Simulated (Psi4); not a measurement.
# AsH3 (arsine): a chain of runs

Aim: a structure relaxation (singlet AsH3, BP86/def2-SVP), then a single-point energy (doublet [AsH3]+, UBP86/def2-SVP), then a structure relaxation (doublet [AsH3]+, UBP86/def2-SVP), then a single-point energy (singlet AsH3, BP86/def2-SVP) of AsH3. 

Program for the calculation: Psi4 1.11.

**The experiment to reproduce.**

NIST CCCBDB quotes, for the gas: dipole moment 0.2 D.

The runs below are set against these values where they give the same quantity.

## (1) The structure to begin with

The species is AsH3 (4 atoms), meant as a singlet with charge 0. As SMILES, `[AsH3]`. All atoms were displaced at random from a relaxed shape. The run starts from this shape.

Bond lengths: As1–H2 1.595 Å, As1–H3 1.606 Å, As1–H4 1.595 Å. Angles: H2–As1–H3 90.6°, H2–As1–H4 86.2°, H3–As1–H4 88.1°.

## (2) A geometry optimisation at BP86/def2-SVP (density fitting) (run 1)

Contents of calc.in:

```
memory 1.6 GB

molecule geom {
  As    -0.49005134     0.95474444    -0.69345768
  H      0.72141429     1.16948725     2.05760183
  H     -2.10984520    -1.46058066     0.17111848
  H      1.78377296    -0.92088055    -1.32672758
  units au
}

set reference rks

E, wfn = optimize("bp86/def2-SVP", return_wfn=True)
print_variables()
```

The run is started by

```bash
$ psi4 calc.in calc.out -n 1
```

calc.out:

```text
[...]
  Running in c1 symmetry.
[...]
  Nuclear repulsion =   33.485977474498753
[...]
  Multiplicity = 1
[...]
  Nalpha       = 18
  Nbeta        = 18
[...]
    Number of basis functions: 47
[...]
   @DF-RKS iter   1: -2236.39270740533220   -1.81536e+00   5.12382e-02 ADIIS/DIIS
[...]
   @DF-RKS iter   6: -2237.65932490156820    2.27374e-12   5.38130e-09 DIIS
[...]
    Orbital Energies [Eh]
    ---------------------
    Doubly Occupied:
       1A   -424.196630     2A    -53.197394     3A    -47.593302
       4A    -47.593302     5A    -47.591932     6A     -6.732875
       7A     -4.839404     8A     -4.839403     9A     -4.834754
      10A     -1.513902    11A     -1.513902    12A     -1.510526
      13A     -1.510524    14A     -1.508584    15A     -0.579735
      16A     -0.327853    17A     -0.327783    18A     -0.250257
[...]
  @DF-RKS Final Energy: -2237.65932490156820
   => Energetics <=
    Nuclear Repulsion Energy =             34.7063352204656255
    One-Electron Energy =               -3184.6682950035719841
    Two-Electron Energy =                 996.6884708817126466
    DFT Exchange-Correlation Energy =     -84.3858360001746632
    Empirical Dispersion Energy =           0.0000000000000000
    VV10 Nonlocal Energy =                  0.0000000000000000
    Total Energy =                      -2237.6593249015681977
[...]
 Multipole Moments:
 ------------------------------------------------------------------------------------
     Multipole            Electronic (a.u.)      Nuclear  (a.u.)        Total (a.u.)
 ------------------------------------------------------------------------------------
 L = 1.  Multiply by 2.5417464519 to convert [e a0] to [Debye]
 Dipole X            :         -0.8120415            0.8636754            0.0516339
 Dipole Y            :          1.8592090           -1.9777143           -0.1185053
 Dipole Z            :         -1.4268966            1.5174808            0.0905842
 Magnitude           :                                                    0.1578451
[...]
  -Total Gradient:
     Atom            X                  Y                   Z
    ------   -----------------  -----------------  -----------------
       1        0.000016630017    -0.000144722354    -0.000017996512
       2        0.000013460448     0.000036012189     0.000055890735
       3       -0.000013143366     0.000053866088    -0.000018204441
       4       -0.000019203272     0.000057947724    -0.000019609794
[...]
    Final optimized geometry and variables:
    Molecular point group: c1
    Full point group: C1
    Geometry (in Bohr), charge = 0, multiplicity = 1:
    AS          -0.020892061559     0.047840346968    -0.036707429319
    H            1.069287990875     0.384855619326     2.643920900758
    H           -1.666466161099    -2.187633974740     0.845960459970
    H            2.150291573618    -1.753667421385    -0.761055374843
  Variable Map:
  ----------------------------------------------------------------------------
  "CURRENT ENERGY"              =>   -2237.659324901568
  "CURRENT REFERENCE ENERGY"    =>   -2237.659324901568
  "DD SOLVATION ENERGY"         =>       0.000000000000
  "DFT FUNCTIONAL TOTAL ENERGY" =>   -2237.659324901568
[...]
```

Standard output:

```text
Optimizer: Optimization complete!
```

It took 73 s on 1 thread of Intel Xeon Platinum 8259CL at 2.50GHz (Skylake/Cascade Lake), shared host; peak memory 0.35 GiB.

Step by step:

| step | energy from the first frame kept (eV) | largest force (eV/Å) |
| --- | --- | --- |
| 0 | 0.0000 | 1.7064 |
| 2 | -0.0814 | 0.1970 |
| 4 | 0.2855 | 1.6805 |
| 6 | -0.0771 | 0.2251 |
| 8 | -0.0158 | 0.7731 |
| 10 | 0.2247 | 2.0747 |
| 12 | 0.3323 | 4.7091 |
| 14 | -0.0859 | 0.2489 |
| 16 | -0.0790 | 0.3374 |
| 18 | -0.0868 | 0.0929 |
| 20 | -0.0829 | 0.4252 |
| 22 | -0.0876 | 0.1409 |
| 24 | -0.0878 | 0.1165 |
| 26 | -0.0881 | 0.0188 |
| 28 | -0.0880 | 0.0454 |
| 30 | -0.0882 | 0.0075 |

After the run. Bond lengths: As1–H2 1.542 Å, As1–H3 1.541 Å, As1–H4 1.541 Å. Angles: H2–As1–H3 91.2°, H2–As1–H4 91.2°, H3–As1–H4 91.2°.

## (3) The doublet cation: the energy at UBP86/def2-SVP (density fitting) (run 2)

Contents of ash3.dat:

```
memory 1.6 GB

molecule m {
  1 2
  As    -0.257615     0.502655    -0.365981
  H      0.319283     0.680995     1.052547
  H     -1.128416    -0.680307     0.101107
  H      0.891325    -0.450662    -0.749289
  symmetry c1
}

set {
  basis def2-SVP
  reference uks
}

E, wfn = energy("bp86", return_wfn=True)
```

The run is started by

```bash
$ psi4 ash3.dat ash3.out -n 1
```

ash3.out:

```text
[...]
  Running in c1 symmetry.
[...]
  Nuclear repulsion =   34.706335269228447
[...]
  Multiplicity = 2
[...]
  Nalpha       = 18
  Nbeta        = 17
[...]
    Number of basis functions: 47
[...]
   @DF-UKS iter   1: -2236.25354662397513   -1.60372e+00   4.92125e-02 ADIIS/DIIS
[...]
   @DF-UKS iter   8: -2237.27071336899280   -2.33376e-09   1.00327e-07 DIIS
[...]
   @S^2 Observed:                7.511653641E-01
[...]
    Orbital Energies [Eh]
    ---------------------
    Alpha Occupied:
       1A   -424.535193     2A    -53.534191     3A    -47.931579
       4A    -47.929246     5A    -47.929245     6A     -7.070527
       7A     -5.179969     8A     -5.173461     9A     -5.173460
      10A     -1.852405    11A     -1.851564    12A     -1.851563
      13A     -1.845602    14A     -1.845602    15A     -0.891356
      16A     -0.615899    17A     -0.615818    18A     -0.580359
    Alpha Virtual:
      19A     -0.287587    20A     -0.287515    21A     -0.220748
      22A      0.021458    23A      0.043237    24A      0.052445
      25A      0.052484    26A      0.060151    27A      0.060155
[...]
  @DF-UKS Final Energy: -2237.27071336899280
   => Energetics <=
    Nuclear Repulsion Energy =             34.7063352692284468
    One-Electron Energy =               -3172.8639329008369714
    Two-Electron Energy =                 984.9809848020295249
    DFT Exchange-Correlation Energy =     -84.0941005394139012
    Empirical Dispersion Energy =           0.0000000000000000
    VV10 Nonlocal Energy =                  0.0000000000000000
    Total Energy =                      -2237.2707133689928014
[...]
 Multipole Moments:
 ------------------------------------------------------------------------------------
     Multipole            Electronic (a.u.)      Nuclear  (a.u.)        Total (a.u.)
 ------------------------------------------------------------------------------------
 L = 1.  Multiply by 2.5417464519 to convert [e a0] to [Debye]
 Dipole X            :         -0.7581907            0.8636733            0.1054826
 Dipole Y            :          1.7361352           -1.9777152           -0.2415800
 Dipole Z            :         -1.3321965            1.5174821            0.1852856
 Magnitude           :                                                    0.3222083
[...]
```

Run time: 5.7 s. Hardware: 1 thread of Intel Xeon Platinum 8259CL at 2.50GHz (Skylake/Cascade Lake), shared host; peak memory 0.32 GiB.

## (4) The doublet cation: a geometry optimisation at UBP86/def2-SVP (density fitting) (run 3)

Contents of calc.py:

```python
import psi4

psi4.set_memory(1600000000)
psi4.set_num_threads(1)
psi4.core.set_output_file('output.dat', False)

mol = psi4.geometry("""
1 2
As    -0.48682180     0.94988029    -0.69160386
H      0.60335743     1.28689404     1.98902556
H     -2.13239719    -1.28559391     0.19106454
H      1.68436014    -0.85162775    -1.41595100
units au
symmetry c1
""")

psi4.set_options({
    'reference': 'uks',
})

result = psi4.optimize('bp86/def2-SVP')
print(f'bp86/def2-SVP energy: {result:.10f} Eh')
mol.save_xyz_file('final.xyz', False)
```

The run is started by

```bash
$ python calc.py
```

output.dat, cut to the lines that bear on the results:

```text
[...]
  Running in c1 symmetry.
[...]
  Nuclear repulsion =   34.706335262436546
[...]
  Multiplicity = 2
[...]
  Nalpha       = 18
  Nbeta        = 17
[...]
    Number of basis functions: 47
[...]
   @DF-UKS iter   1: -2236.25354655576803   -1.60372e+00   4.92125e-02 ADIIS/DIIS
[...]
   @DF-UKS iter   6: -2237.29878658518464   -2.27374e-12   7.43276e-09 DIIS
[...]
   @S^2 Observed:                7.515630305E-01
[...]
  @DF-UKS Final Energy: -2237.29878658518464
   => Energetics <=
    Nuclear Repulsion Energy =             35.1921046998705407
    One-Electron Energy =               -3173.9659717068857390
    Two-Electron Energy =                 985.5835825889681701
    DFT Exchange-Correlation Energy =     -84.1085021671375443
    Empirical Dispersion Energy =           0.0000000000000000
    VV10 Nonlocal Energy =                  0.0000000000000000
    Total Energy =                      -2237.2987865851846436
[...]
 Multipole Moments:
 ------------------------------------------------------------------------------------
     Multipole            Electronic (a.u.)      Nuclear  (a.u.)        Total (a.u.)
 ------------------------------------------------------------------------------------
 L = 1.  Multiply by 2.5417464519 to convert [e a0] to [Debye]
 Dipole X            :         -0.3413361            0.4300472            0.0887111
 Dipole Y            :          0.7817632           -0.9850410           -0.2032778
 Dipole Z            :         -0.5997551            0.7555412            0.1557861
 Magnitude           :                                                    0.2710366
[...]
  -Total Gradient:
     Atom            X                  Y                   Z
    ------   -----------------  -----------------  -----------------
       1       -0.000025443771     0.000042270739    -0.000056237400
       2        0.000005138979    -0.000027381945     0.000009795130
       3        0.000011538806    -0.000005930300     0.000024655263
       4        0.000007861180    -0.000008680486     0.000023678544
[...]
    Final optimized geometry and variables:
    Molecular point group: c1
    Full point group: C1
    Geometry (in Bohr), charge = 1, multiplicity = 2:
    AS          -0.010402720065     0.023827860592    -0.018276325906
    H            0.887628994147     1.202404440536     2.433216602476
    H           -2.236210412131    -1.734666137095     0.380225950106
[...]
```

On the terminal:

```text
Some dependencies such as QCElemental have not yet finished migration to pydantic v2. If issues are encountered please downgrade pydantic or upgrade QCElemental as appropriate
	Change in internal coordinate of 5.65e-01 exceeds limit of 5.00e-01.
	Skipping Hessian update for step 1.
	Change in internal coordinate of 5.58e-01 exceeds limit of 5.00e-01.
	Skipping Hessian update for step 2.
	Change in internal coordinate of 6.55e-01 exceeds limit of 5.00e-01.
	Skipping Hessian update for step 1.
	Change in internal coordinate of 6.00e-01 exceeds limit of 5.00e-01.
	Skipping Hessian update for step 2.
	Change in internal coordinate of 6.97e-01 exceeds limit of 5.00e-01.
	Skipping Hessian update for step 1.
Optimizer: Optimization complete!
bp86/def2-SVP energy: -2237.2987865852 Eh
```

It took 29 s on 1 thread of Intel Xeon Platinum 8259CL at 2.50GHz (Skylake/Cascade Lake), shared host; peak memory 0.35 GiB.

Step by step:

| step | energy from the first frame kept (eV) | largest force (eV/Å) |
| --- | --- | --- |
| 0 | 0.0000 | 3.0033 |
| 1 | -0.2348 | 2.5639 |
| 2 | -0.6388 | 1.1580 |
| 3 | -0.7430 | 0.4444 |
| 4 | -0.7610 | 0.1619 |
| 5 | -0.7637 | 0.0442 |
| 6 | -0.7639 | 0.0128 |
| 7 | -0.7639 | 0.0038 |

After the run. Bond lengths: As1–H2 1.516 Å, As1–H3 1.516 Å, As1–H4 1.516 Å. Angles: H2–As1–H3 112.2°, H2–As1–H4 112.2°, H3–As1–H4 112.2°.

## (5) The energy at BP86/def2-SVP (density fitting) (run 4)

Contents of input.inp:

```
memory 1600 mb

molecule m {
  As
  H 1 1.515825
  H 1 1.515825 2 112.15573
  H 1 1.515824 3 112.18064 2 127.28969
  units angstrom
  symmetry c1
}

set {
  basis def2-SVP
}

e_tot = energy('bp86')
```

The run is started by

```bash
$ psi4 -n 1 input.inp input.out
```

input.out:

```text
[...]
  Running in c1 symmetry.
[...]
  Nuclear repulsion =   35.192108256947407
[...]
  Multiplicity = 1
[...]
  Nalpha       = 18
  Nbeta        = 18
[...]
    Number of basis functions: 47
[...]
   @DF-RKS iter   1: -2236.34921965545027   -1.67277e+00   5.14111e-02 DIIS/ADIIS
[...]
   @DF-RKS iter   8: -2237.62703128364774   -1.36070e-08   4.35479e-07 DIIS
[...]
    Orbital Energies [Eh]
    ---------------------
    Doubly Occupied:
       1A   -424.194788     2A    -53.195781     3A    -47.591821
       4A    -47.591821     5A    -47.589856     6A     -6.731380
       7A     -4.838685     8A     -4.838684     9A     -4.831193
      10A     -1.514186    11A     -1.514186    12A     -1.507452
      13A     -1.507452    14A     -1.505721    15A     -0.580505
      16A     -0.359599    17A     -0.359568    18A     -0.191447
[...]
  @DF-RKS Final Energy: -2237.62703128364774
   => Energetics <=
    Nuclear Repulsion Energy =             35.1921082569474066
    One-Electron Energy =               -3185.6123458078195654
    Two-Electron Energy =                 997.1772049808279235
    DFT Exchange-Correlation Energy =     -84.3839987136032192
    Empirical Dispersion Energy =           0.0000000000000000
    VV10 Nonlocal Energy =                  0.0000000000000000
    Total Energy =                      -2237.6270312836477387
[...]
 Multipole Moments:
 ------------------------------------------------------------------------------------
     Multipole            Electronic (a.u.)      Nuclear  (a.u.)        Total (a.u.)
 ------------------------------------------------------------------------------------
 L = 1.  Multiply by 2.5417464519 to convert [e a0] to [Debye]
 Dipole X            :          0.7997560           -1.1279991           -0.3282431
 Dipole Y            :         -0.3962063            0.5587709            0.1625646
 Dipole Z            :         -0.2668653            0.3761426            0.1092773
 Magnitude           :                                                    0.3822464
[...]
```

Run time: 5.1 s. Hardware: 1 thread of Intel Xeon Platinum 8259CL at 2.50GHz (Skylake/Cascade Lake), shared host; peak memory 0.32 GiB.

## (6) Outcome

| quantity | value |
| --- | --- |
| run 1, BP86/def2-SVP: total energy at the end | -2237.65932 Eh |
| run 1, BP86/def2-SVP: dipole moment | 0.40 D |
| run 1, BP86/def2-SVP: HOMO energy | -6.81 eV |
| run 1, BP86/def2-SVP: LUMO energy | -0.25 eV |
| run 1, BP86/def2-SVP: HOMO–LUMO gap | 6.56 eV |
| doublet cation, run 2: total energy | -2237.27071 Eh |
| doublet cation, run 2: HOMO energy (highest over α and β) | -15.79 eV |
| doublet cation, run 2: LUMO energy (lowest over α and β) | -14.29 eV |
| doublet cation, run 2: ⟨S²⟩ | 0.751 |
| doublet cation, run 3: total energy at the end | -2237.29879 Eh |
| doublet cation, run 3: HOMO energy (highest over α and β) | -14.20 eV |
| doublet cation, run 3: LUMO energy (lowest over α and β) | -12.56 eV |
| doublet cation, run 3: ⟨S²⟩ | 0.752 |
| run 4, BP86/def2-SVP: total energy | -2237.62703 Eh |
| run 4, BP86/def2-SVP: dipole moment | 0.97 D |
| run 4, BP86/def2-SVP: HOMO energy | -5.21 eV |
| run 4, BP86/def2-SVP: LUMO energy | -0.78 eV |
| run 4, BP86/def2-SVP: HOMO–LUMO gap | 4.43 eV |
| adiabatic ionisation energy (to the doublet cation, no zero-point term) | 9.811 eV |

What this shows: The adiabatic ionisation energy (to the doublet cation, no zero-point term) is 9.81 eV (226 kcal/mol). The optimisation (run 1, BP86/def2-SVP) took 31 steps and changed the energy by -0.088 eV. At BP86/def2-SVP: Experiment gives 0.20 D for the dipole moment (NIST CCCBDB), so the computed value is 0.20 D (101 %) too high. The optimisation (doublet cation, run 3) took 8 steps and changed the energy by -0.764 eV.
